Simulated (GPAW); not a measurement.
# LiO (Pm-3m) in GPAW: notebook

One crystal, LiO, is run at these levels: PBE, PBE+D3, PBE+D3(BJ); tasks: relaxation of cell and atoms.

All numbers are computed with GPAW 26.7.0; they aren't measurements. Logs are shortened: lines on timing, memory, paths and dates and some standing lists are left out, and cuts for length are marked. The log counts tension as positive stress, the text compression.

### Step 1. The crystal as given

The structure is cubic, space group Pm-3m (No. 221). Conventional cell: a = 2.538 Å, b = 2.538 Å, c = 2.538 Å, α = 90.00°, β = 90.00°, γ = 90.00°. O (site symmetry m-3m) has 8 Li at 2.20 Å as nearest neighbours. Li (site symmetry m-3m) has 8 O at 2.20 Å as nearest neighbours.

The cell comes from a database or a generator and needn't be the stable form of this composition.

### Step 2. Relaxation of cell and atoms, PBE

Contents of run.py:

```python
from ase.filters import FrechetCellFilter
from ase.io import read, write
from ase.optimize import BFGS
from gpaw import GPAW, PW

atoms = read('POSCAR')

calc = GPAW(mode=PW(800),
            xc='PBE',
            kpts={'size': (10, 10, 10), 'gamma': True},
            occupations={'name': 'fermi-dirac', 'width': 0.05},
            nbands=11,
            convergence={'density': 1e-05, 'forces': 0.0001},
            maxiter=150,
            txt='gpaw.txt')
atoms.calc = calc
opt = BFGS(FrechetCellFilter(atoms), trajectory='relax.traj', logfile='-')
done = opt.run(fmax=0.02, steps=60)
calc.write('gs.gpw')
write('result.traj', atoms)
print('Converged:', done)
print('Cell:', atoms.cell.cellpar().round(4))
print('Volume:', round(atoms.get_volume(), 4))
print(atoms.get_scaled_positions().round(5))
```

Contents of POSCAR:

```
LiO
1.0
    2.5381210000      0.0000000000      0.0000000000
    0.0000000000      2.5381210000      0.0000000000
    0.0000000000      0.0000000000      2.5381210000
O Li
1 1
Direct
    0.0000000000      0.0000000000      0.0000000000
    0.5000000000      0.5000000000      0.5000000000
```

Potentials or basis: GPAW PAW data sets (gpaw-data 1.2.1), pw.

On the command line:

```console
$ OMP_NUM_THREADS=1 python run.py
```

gpaw.txt:

```text
__  _  _
 | _ |_)|_||  |
 |__||  | ||/\| - 26.7.0

Input parameters:
  mode=PW(ecut=800.0),
  convergence={'density': 1e-05, 'forces': 0.0001},
  kpts=MonkhorstPack(size=(10, 10, 10), gamma=True),
  maxiter=150,
  nbands=11,
  occupations=Occupations(name='fermi-dirac', width=0.05),
  xc=XC(name='PBE')

Diagonalizing LCAO Hamiltonian
Converting LCAO to pw mode
   .-----.
  /|     |
 * |     |
 | .-Li--.
 |/     /
 O-----*

Atoms  # Å, Bohr magnetons
|   | symbol |        x |        y |        z |    initial magnetic moments |
|---|--------|----------|----------|----------|-----------------------------|
| 0 |      O | 0.000000 | 0.000000 | 0.000000 | ( 0.0000,  0.0000,  0.0000) |
| 1 |     Li | 1.269060 | 1.269060 | 1.269060 | ( 0.0000,  0.0000,  0.0000) |

Unit cell  # Å
| periodic |        x |        y |        z |  lengths |    angles |
|----------|----------|----------|----------|----------|-----------|
|      yes | 2.538121 | 0.000000 | 0.000000 | 2.538121 | 90.000000 |
|      yes | 0.000000 | 2.538121 | 0.000000 | 2.538121 | 90.000000 |
|      yes | 0.000000 | 0.000000 | 2.538121 | 2.538121 | 90.000000 |

Number of symmetries: 48
Symmetry operations  # r_c * U_cc + t_c -> r_c
|    | kind |            matrix            |
|----|------|------------------------------|
|  0 |  E   |  1, 0, 0,  0, 1, 0,  0, 0, 1 |
|  1 |  σ   |  1, 0, 0,  0, 1, 0,  0, 0,-1 |
|  2 |  σ   |  1, 0, 0,  0, 0, 1,  0, 1, 0 |
|  3 |  C4  |  1, 0, 0,  0, 0, 1,  0,-1, 0 |
|  4 |  C4  |  1, 0, 0,  0, 0,-1,  0, 1, 0 |
|  5 |  σ   |  1, 0, 0,  0, 0,-1,  0,-1, 0 |
|  6 |  σ   |  1, 0, 0,  0,-1, 0,  0, 0, 1 |
|  7 |  C2  |  1, 0, 0,  0,-1, 0,  0, 0,-1 |
|  8 |  σ   |  0, 1, 0,  1, 0, 0,  0, 0, 1 |
|  9 |  C2  |  0, 1, 0,  1, 0, 0,  0, 0,-1 |
| 10 |  C3  |  0, 1, 0,  0, 0, 1,  1, 0, 0 |
| 11 |  S6  |  0, 1, 0,  0, 0, 1, -1, 0, 0 |
| 12 |  S6  |  0, 1, 0,  0, 0,-1,  1, 0, 0 |
| 13 |  C3  |  0, 1, 0,  0, 0,-1, -1, 0, 0 |
| 14 |  C4  |  0, 1, 0, -1, 0, 0,  0, 0, 1 |
| 15 |  S4  |  0, 1, 0, -1, 0, 0,  0, 0,-1 |
| 16 |  C3  |  0, 0, 1,  1, 0, 0,  0, 1, 0 |
| 17 |  S6  |  0, 0, 1,  1, 0, 0,  0,-1, 0 |
| 18 |  σ   |  0, 0, 1,  0, 1, 0,  1, 0, 0 |
| 19 |  C4  |  0, 0, 1,  0, 1, 0, -1, 0, 0 |
| 20 |  C2  |  0, 0, 1,  0,-1, 0,  1, 0, 0 |
| 21 |  S4  |  0, 0, 1,  0,-1, 0, -1, 0, 0 |
| 22 |  S6  |  0, 0, 1, -1, 0, 0,  0, 1, 0 |
| 23 |  C3  |  0, 0, 1, -1, 0, 0,  0,-1, 0 |
| 24 |  S6  |  0, 0,-1,  1, 0, 0,  0, 1, 0 |
| 25 |  C3  |  0, 0,-1,  1, 0, 0,  0,-1, 0 |
| 26 |  C4  |  0, 0,-1,  0, 1, 0,  1, 0, 0 |
| 27 |  σ   |  0, 0,-1,  0, 1, 0, -1, 0, 0 |
| 28 |  S4  |  0, 0,-1,  0,-1, 0,  1, 0, 0 |
| 29 |  C2  |  0, 0,-1,  0,-1, 0, -1, 0, 0 |
| 30 |  C3  |  0, 0,-1, -1, 0, 0,  0, 1, 0 |
| 31 |  S6  |  0, 0,-1, -1, 0, 0,  0,-1, 0 |
| 32 |  C4  |  0,-1, 0,  1, 0, 0,  0, 0, 1 |
| 33 |  S4  |  0,-1, 0,  1, 0, 0,  0, 0,-1 |
[... 175 lines left out ...]
Fermi level: 1.975
Eigenvalues  # (at kpt = [0.000, 0.000, 0.000])
| band index |      eig [eV] | occ [0-2] |
|------------|---------------|-----------|
|          0 |       -15.618 |     2.000 |
|          1 |         1.785 |     1.956 |
|          2 |         1.785 |     1.956 |
|          3 |         1.785 |     1.956 |
|          4 |        10.655 |     0.000 |
|          5 |        19.259 |     0.000 |
|          6 |        19.259 |     0.000 |
|          7 |        22.832 |     0.000 |
|          8 |        22.832 |     0.000 |
|          9 |        22.832 |     0.000 |
|         10 |        39.134 |     0.000 |

No gap
No difference between direct/indirect transitions

Stress tensor  # eV/Ang^3
|         x |         y |        z |
|-----------|-----------|----------|
|  0.020092 | -0.000000 | 0.000000 |
| -0.000000 |  0.020092 | 0.000000 |
|  0.000000 |  0.000000 | 0.020092 |

Forces  # eV/Ang
|        x |        y |        z |
|----------|----------|----------|
| -0.00000 | -0.00000 | -0.00000 |  # O    0
|  0.00000 |  0.00000 |  0.00000 |  # Li   1

Interpolating wave functions to new cell

           Li

       O

Atoms  # Å, Bohr magnetons
|   | symbol |         x |         y |         z |    initial magnetic moments |
|---|--------|-----------|-----------|-----------|-----------------------------|
| 0 |      O | -0.000000 | -0.000000 | -0.000000 | ( 0.0000,  0.0000,  0.0000) |
| 1 |     Li |  1.267572 |  1.267572 |  1.267572 | ( 0.0000,  0.0000,  0.0000) |

Unit cell  # Å
| periodic |        x |        y |        z |  lengths |    angles |
|----------|----------|----------|----------|----------|-----------|
|      yes | 2.535145 | 0.000000 | 0.000000 | 2.535145 | 90.000000 |
|      yes | 0.000000 | 2.535145 | 0.000000 | 2.535145 | 90.000000 |
|      yes | 0.000000 | 0.000000 | 2.535145 | 2.535145 | 90.000000 |

Number of symmetries: 48
Symmetry operations  # r_c * U_cc + t_c -> r_c
|    | kind |            matrix            |
|----|------|------------------------------|
|  0 |  E   |  1, 0, 0,  0, 1, 0,  0, 0, 1 |
|  1 |  σ   |  1, 0, 0,  0, 1, 0,  0, 0,-1 |
|  2 |  σ   |  1, 0, 0,  0, 0, 1,  0, 1, 0 |
|  3 |  C4  |  1, 0, 0,  0, 0, 1,  0,-1, 0 |
|  4 |  C4  |  1, 0, 0,  0, 0,-1,  0, 1, 0 |
|  5 |  σ   |  1, 0, 0,  0, 0,-1,  0,-1, 0 |
|  6 |  σ   |  1, 0, 0,  0,-1, 0,  0, 0, 1 |
|  7 |  C2  |  1, 0, 0,  0,-1, 0,  0, 0,-1 |
|  8 |  σ   |  0, 1, 0,  1, 0, 0,  0, 0, 1 |
|  9 |  C2  |  0, 1, 0,  1, 0, 0,  0, 0,-1 |
| 10 |  C3  |  0, 1, 0,  0, 0, 1,  1, 0, 0 |
| 11 |  S6  |  0, 1, 0,  0, 0, 1, -1, 0, 0 |
| 12 |  S6  |  0, 1, 0,  0, 0,-1,  1, 0, 0 |
| 13 |  C3  |  0, 1, 0,  0, 0,-1, -1, 0, 0 |
| 14 |  C4  |  0, 1, 0, -1, 0, 0,  0, 0, 1 |
| 15 |  S4  |  0, 1, 0, -1, 0, 0,  0, 0,-1 |
| 16 |  C3  |  0, 0, 1,  1, 0, 0,  0, 1, 0 |
| 17 |  S6  |  0, 0, 1,  1, 0, 0,  0,-1, 0 |
| 18 |  σ   |  0, 0, 1,  0, 1, 0,  1, 0, 0 |
| 19 |  C4  |  0, 0, 1,  0, 1, 0, -1, 0, 0 |
| 20 |  C2  |  0, 0, 1,  0,-1, 0,  1, 0, 0 |
| 21 |  S4  |  0, 0, 1,  0,-1, 0, -1, 0, 0 |
| 22 |  S6  |  0, 0, 1, -1, 0, 0,  0, 1, 0 |
| 23 |  C3  |  0, 0, 1, -1, 0, 0,  0,-1, 0 |
| 24 |  S6  |  0, 0,-1,  1, 0, 0,  0, 1, 0 |
| 25 |  C3  |  0, 0,-1,  1, 0, 0,  0,-1, 0 |
| 26 |  C4  |  0, 0,-1,  0, 1, 0,  1, 0, 0 |
| 27 |  σ   |  0, 0,-1,  0, 1, 0, -1, 0, 0 |
| 28 |  S4  |  0, 0,-1,  0,-1, 0,  1, 0, 0 |
| 29 |  C2  |  0, 0,-1,  0,-1, 0, -1, 0, 0 |
| 30 |  C3  |  0, 0,-1, -1, 0, 0,  0, 1, 0 |
| 31 |  S6  |  0, 0,-1, -1, 0, 0,  0,-1, 0 |
| 32 |  C4  |  0,-1, 0,  1, 0, 0,  0, 0, 1 |
| 33 |  S4  |  0,-1, 0,  1, 0, 0,  0, 0,-1 |
[... 173 lines left out ...]
Fermi level: 2.004
Eigenvalues  # (at kpt = [0.000, 0.000, 0.000])
| band index |      eig [eV] | occ [0-2] |
|------------|---------------|-----------|
|          0 |       -15.607 |     2.000 |
|          1 |         1.812 |     1.957 |
|          2 |         1.812 |     1.957 |
|          3 |         1.812 |     1.957 |
|          4 |        10.723 |     0.000 |
|          5 |        19.307 |     0.000 |
|          6 |        19.307 |     0.000 |
|          7 |        22.905 |     0.000 |
|          8 |        22.905 |     0.000 |
|          9 |        22.905 |     0.000 |
|         10 |        39.229 |     0.000 |

No gap
No difference between direct/indirect transitions

Stress tensor  # eV/Ang^3
|        x |        y |        z |
|----------|----------|----------|
| 0.018389 | 0.000000 | 0.000000 |
| 0.000000 | 0.018389 | 0.000000 |
| 0.000000 | 0.000000 | 0.018389 |

Forces  # eV/Ang
|        x |        y |        z |
|----------|----------|----------|
| -0.00000 | -0.00000 | -0.00000 |  # O    0
|  0.00000 |  0.00000 |  0.00000 |  # Li   1

Interpolating wave functions to new cell

           Li

       O

Atoms  # Å, Bohr magnetons
|   | symbol |         x |         y |         z |    initial magnetic moments |
|---|--------|-----------|-----------|-----------|-----------------------------|
| 0 |      O | -0.000000 | -0.000000 | -0.000000 | ( 0.0000,  0.0000,  0.0000) |
| 1 |     Li |  1.252247 |  1.252247 |  1.252247 | ( 0.0000,  0.0000,  0.0000) |

Unit cell  # Å
| periodic |        x |         y |         z |  lengths |    angles |
|----------|----------|-----------|-----------|----------|-----------|
|      yes | 2.504494 |  0.000000 | -0.000000 | 2.504494 | 90.000000 |
|      yes | 0.000000 |  2.504494 |  0.000000 | 2.504494 | 90.000000 |
|      yes | 0.000000 | -0.000000 |  2.504494 | 2.504494 | 90.000000 |

Number of symmetries: 48
Symmetry operations  # r_c * U_cc + t_c -> r_c
|    | kind |            matrix            |
|----|------|------------------------------|
|  0 |  E   |  1, 0, 0,  0, 1, 0,  0, 0, 1 |
|  1 |  σ   |  1, 0, 0,  0, 1, 0,  0, 0,-1 |
|  2 |  σ   |  1, 0, 0,  0, 0, 1,  0, 1, 0 |
|  3 |  C4  |  1, 0, 0,  0, 0, 1,  0,-1, 0 |
|  4 |  C4  |  1, 0, 0,  0, 0,-1,  0, 1, 0 |
|  5 |  σ   |  1, 0, 0,  0, 0,-1,  0,-1, 0 |
|  6 |  σ   |  1, 0, 0,  0,-1, 0,  0, 0, 1 |
|  7 |  C2  |  1, 0, 0,  0,-1, 0,  0, 0,-1 |
|  8 |  σ   |  0, 1, 0,  1, 0, 0,  0, 0, 1 |
|  9 |  C2  |  0, 1, 0,  1, 0, 0,  0, 0,-1 |
| 10 |  C3  |  0, 1, 0,  0, 0, 1,  1, 0, 0 |
| 11 |  S6  |  0, 1, 0,  0, 0, 1, -1, 0, 0 |
| 12 |  S6  |  0, 1, 0,  0, 0,-1,  1, 0, 0 |
| 13 |  C3  |  0, 1, 0,  0, 0,-1, -1, 0, 0 |
| 14 |  C4  |  0, 1, 0, -1, 0, 0,  0, 0, 1 |
| 15 |  S4  |  0, 1, 0, -1, 0, 0,  0, 0,-1 |
| 16 |  C3  |  0, 0, 1,  1, 0, 0,  0, 1, 0 |
| 17 |  S6  |  0, 0, 1,  1, 0, 0,  0,-1, 0 |
| 18 |  σ   |  0, 0, 1,  0, 1, 0,  1, 0, 0 |
| 19 |  C4  |  0, 0, 1,  0, 1, 0, -1, 0, 0 |
| 20 |  C2  |  0, 0, 1,  0,-1, 0,  1, 0, 0 |
| 21 |  S4  |  0, 0, 1,  0,-1, 0, -1, 0, 0 |
| 22 |  S6  |  0, 0, 1, -1, 0, 0,  0, 1, 0 |
| 23 |  C3  |  0, 0, 1, -1, 0, 0,  0,-1, 0 |
| 24 |  S6  |  0, 0,-1,  1, 0, 0,  0, 1, 0 |
| 25 |  C3  |  0, 0,-1,  1, 0, 0,  0,-1, 0 |
| 26 |  C4  |  0, 0,-1,  0, 1, 0,  1, 0, 0 |
| 27 |  σ   |  0, 0,-1,  0, 1, 0, -1, 0, 0 |
| 28 |  S4  |  0, 0,-1,  0,-1, 0,  1, 0, 0 |
| 29 |  C2  |  0, 0,-1,  0,-1, 0, -1, 0, 0 |
| 30 |  C3  |  0, 0,-1, -1, 0, 0,  0, 1, 0 |
| 31 |  S6  |  0, 0,-1, -1, 0, 0,  0,-1, 0 |
| 32 |  C4  |  0,-1, 0,  1, 0, 0,  0, 0, 1 |
| 33 |  S4  |  0,-1, 0,  1, 0, 0,  0, 0,-1 |
[... 175 lines left out ...]
Fermi level: 2.309
Eigenvalues  # (at kpt = [0.000, 0.000, 0.000])
| band index |      eig [eV] | occ [0-2] |
|------------|---------------|-----------|
|          0 |       -15.489 |     2.000 |
|          1 |         2.106 |     1.966 |
|          2 |         2.106 |     1.966 |
|          3 |         2.106 |     1.966 |
|          4 |        11.443 |     0.000 |
|          5 |        19.817 |     0.000 |
|          6 |        19.817 |     0.000 |
|          7 |        23.671 |     0.000 |
|          8 |        23.671 |     0.000 |
|          9 |        23.671 |     0.000 |
|         10 |        40.229 |     0.000 |

No gap
No difference between direct/indirect transitions

Stress tensor  # eV/Ang^3
|         x |         y |         z |
|-----------|-----------|-----------|
| -0.000948 |  0.000000 |  0.000000 |
|  0.000000 | -0.000948 |  0.000000 |
|  0.000000 |  0.000000 | -0.000948 |

Forces  # eV/Ang
|        x |        y |       z |
|----------|----------|---------|
| -0.00000 | -0.00000 | 0.00000 |  # O    0
|  0.00000 |  0.00000 | 0.00000 |  # Li   1

# Writing to gs.gpw (mode='')
```

Run time: 15 s. Hardware: 1 thread of Intel Xeon 6975P-C (Granite Rapids), shared host; peak memory 0.17 GiB.

Results:

| Quantity | Value |
| --- | --- |
| Free energy | -8.9940 eV |
| Relaxed volume | 7.85 Å³/atom |
| Relaxed cell | a = 2.504 Å, b = 2.504 Å, c = 2.504 Å, α = 90.00°, β = 90.00°, γ = 90.00° |
| Space group after relaxing (to 0.05 Å) | Pm-3m (No. 221) |
| Energy gained by relaxing | 3.0 meV/atom |
| Ionic steps | 3 |
| Pressure after relaxing | 0.2 GPa |
| Band gap on the k mesh | none (metal or under the smearing width) |

The path:
```
step  energy change (eV)  largest force (eV/Å)  pressure (GPa)  volume (Å³)
   1              0.0000                0.0000           -3.22        16.35
   2             -0.0011                0.0000           -2.95        16.29
   3             -0.0060                0.0000            0.15        15.71
```

Final structure:
```
O Li
1.0
     2.50449    0.00000    0.00000
     0.00000    2.50449    0.00000
     0.00000    0.00000    2.50449
O Li
1 1
Cartesian
  0.0000 0.0000 0.0000
  1.2522 1.2522 1.2522
```

Caveat: the data sets keep Ga 3d, Li 1s and Be 1s frozen, and some such compounds lay over 1.5 % in volume off other programs; the real-space grid changes only in steps as the cell moves; an odd number of electrons without spin polarisation forces a metal; a magnetic or distorted state may lie lower.

### Step 3. Relaxation of cell and atoms, PBE+D3

Changes to run.py since step 2:

```diff
@@ -1 +1,2 @@
+from ase.calculators.mixing import SumCalculator
 from ase.filters import FrechetCellFilter
@@ -3,2 +4,3 @@
 from ase.optimize import BFGS
+from dftd3.ase import DFTD3
 from gpaw import GPAW, PW
@@ -15,3 +17,3 @@
             txt='gpaw.txt')
-atoms.calc = calc
+atoms.calc = SumCalculator([calc, DFTD3(method='pbe', damping='d3zero')])
 opt = BFGS(FrechetCellFilter(atoms), trajectory='relax.traj', logfile='-')
```

POSCAR is that of step 2.

Potentials or basis: GPAW PAW data sets (gpaw-data 1.2.1), pw.

On the command line:

```console
$ OMP_NUM_THREADS=1 python run.py
```

Run time: 19 s. Hardware: 1 thread of Intel Xeon 6975P-C (Granite Rapids), shared host; peak memory 0.18 GiB.

The run converged. Its results:

- Free energy: -9.3123 eV
- Relaxed volume: 7.58 Å³/atom
- Relaxed cell: a = 2.475 Å, b = 2.475 Å, c = 2.475 Å, α = 90.00°, β = 90.00°, γ = 90.00°
- Space group after relaxing (to 0.05 Å): Pm-3m (No. 221)
- Energy gained by relaxing: 12.2 meV/atom
- Ionic steps: 4
- Pressure after relaxing: -0.1 GPa
- Band gap on the k mesh: none (metal or under the smearing width)
- Dispersion energy per atom: -0.163 eV

The path:
| step | energy change (eV) | largest force (eV/Å) | pressure (GPa) | volume (Å³) |
| --- | --- | --- | --- | --- |
| 1 | 0.0000 | 0.0000 | -6.22 | 16.35 |
| 2 | -0.0041 | 0.0000 | -5.75 | 16.24 |
| 3 | -0.0242 | 0.0000 | 0.68 | 15.04 |
| 4 | -0.0244 | 0.0000 | -0.06 | 15.16 |

Final structure:
```xyz
2
Lattice="2.4749 0.0000 0.0000 0.0000 2.4749 0.0000 0.0000 0.0000 2.4749" Properties=species:S:1:pos:R:3 pbc="T T T"
O     0.0000    0.0000    0.0000
Li    1.2374    1.2374    1.2374
```

Levels at points of the mesh, in eV from the Fermi level:
| k point | band 1 | band 2 | band 3 | band 4 | band 5 | band 6 | band 7 |
| --- | --- | --- | --- | --- | --- | --- | --- |
| (0.00, 0.00, 0.00) | -17.99 | -0.22 | -0.22 | -0.22 | 9.56 | 17.71 | 17.71 |
| (0.50, 0.00, 0.00) | -17.02 | -4.57 | 0.43 | 0.43 | 10.06 | 15.69 | 19.97 |
| (0.50, 0.50, 0.00) | -15.85 | -4.05 | -4.05 | 0.87 | 12.46 | 14.66 | 14.66 |
| (0.50, 0.50, 0.50) | -14.92 | -2.54 | -2.54 | -2.54 | 9.88 | 9.88 | 9.88 |

Caveat: the data sets keep Ga 3d, Li 1s and Be 1s frozen, and some such compounds lay over 1.5 % in volume off other programs; the real-space grid changes only in steps as the cell moves; an odd number of electrons without spin polarisation forces a metal; a magnetic or distorted state may lie lower; pairwise dispersion overbinds metals, which lowers pressure and volume.

### Step 4. Relaxation of cell and atoms, PBE+D3(BJ)

Changes to run.py since step 3:

```diff
@@ -17,3 +17,3 @@
             txt='gpaw.txt')
-atoms.calc = SumCalculator([calc, DFTD3(method='pbe', damping='d3zero')])
+atoms.calc = SumCalculator([calc, DFTD3(method='pbe', damping='d3bj')])
 opt = BFGS(FrechetCellFilter(atoms), trajectory='relax.traj', logfile='-')
```

POSCAR is that of step 3.

On the command line:

```console
$ OMP_NUM_THREADS=1 python run.py
```

Wall time 19 s (1 thread of Intel Xeon 6975P-C (Granite Rapids), shared host); peak memory 0.18 GiB.

It converged, with:

```yaml
Free_energy: -9.4224 eV
Relaxed_volume: 7.51 Å³/atom
Relaxed_cell: a = 2.467 Å, b = 2.467 Å, c = 2.467 Å, α = 90.00°, β = 90.00°, γ = 90.00°
Space_group_after_relaxing_to_0.05_Å: Pm-3m (No. 221)
Energy_gained_by_relaxing: 16.2 meV/atom
Ionic_steps: 4
Pressure_after_relaxing: -0.1 GPa
Band_gap_on_the_k_mesh: none (metal or under the smearing width)
Dispersion_energy_per_atom: -0.220 eV
```

The path:
```
step  energy change (eV)  largest force (eV/Å)  pressure (GPa)  volume (Å³)
   1              0.0000                0.0000           -7.26        16.35
   2             -0.0056                0.0000           -6.71        16.22
   3             -0.0319                0.0000            0.91        14.87
   4             -0.0324                0.0000           -0.08        15.01
```

Final structure:
```xyz
2
Lattice="2.4670 0.0000 0.0000 0.0000 2.4670 0.0000 0.0000 0.0000 2.4670" Properties=species:S:1:pos:R:3 pbc="T T T"
O     0.0000    0.0000    0.0000
Li    1.2335    1.2335    1.2335
```

Levels at points of the mesh, in eV from the Fermi level:
| k point | band 1 | band 2 | band 3 | band 4 | band 5 | band 6 | band 7 |
| --- | --- | --- | --- | --- | --- | --- | --- |
| (0.00, 0.00, 0.00) | -18.04 | -0.22 | -0.22 | -0.22 | 9.68 | 17.76 | 17.76 |
| (0.50, 0.00, 0.00) | -17.06 | -4.62 | 0.44 | 0.44 | 10.13 | 15.82 | 20.06 |
| (0.50, 0.50, 0.00) | -15.87 | -4.09 | -4.09 | 0.88 | 12.52 | 14.75 | 14.75 |
| (0.50, 0.50, 0.50) | -14.91 | -2.57 | -2.57 | -2.57 | 9.90 | 9.90 | 9.90 |

Caveat: the data sets keep Ga 3d, Li 1s and Be 1s frozen, and some such compounds lay over 1.5 % in volume off other programs; the real-space grid changes only in steps as the cell moves; an odd number of electrons without spin polarisation forces a metal; a magnetic or distorted state may lie lower; pairwise dispersion overbinds metals, which lowers pressure and volume.

### Step 5. Summary

| level | gap on the mesh (eV) | pressure (GPa) | relaxed volume (Å³/atom) |
| --- | --- | --- | --- |
| PBE | none | 0.2 | 7.85 |
| PBE+D3 | none | -0.1 | 7.58 |
| PBE+D3(BJ) | none | -0.1 | 7.51 |

Alike in all rows: task relaxation of cell and atoms; potentials or basis GPAW PAW data sets (gpaw-data 1.2.1), pw; no spin polarisation; cell relaxed; k mesh 10 × 10 × 10; cutoff (eV) 800; smearing fermi-dirac 0.05 eV.

Caveats: the data sets keep Ga 3d, Li 1s and Be 1s frozen, and some such compounds lay over 1.5 % in volume off other programs; the real-space grid changes only in steps as the cell moves; an odd number of electrons without spin polarisation forces a metal; a magnetic or distorted state may lie lower; pairwise dispersion overbinds metals, which lowers pressure and volume (some runs).

Total energies depend on the potentials used, so only differences within one code and one set of settings carry meaning.
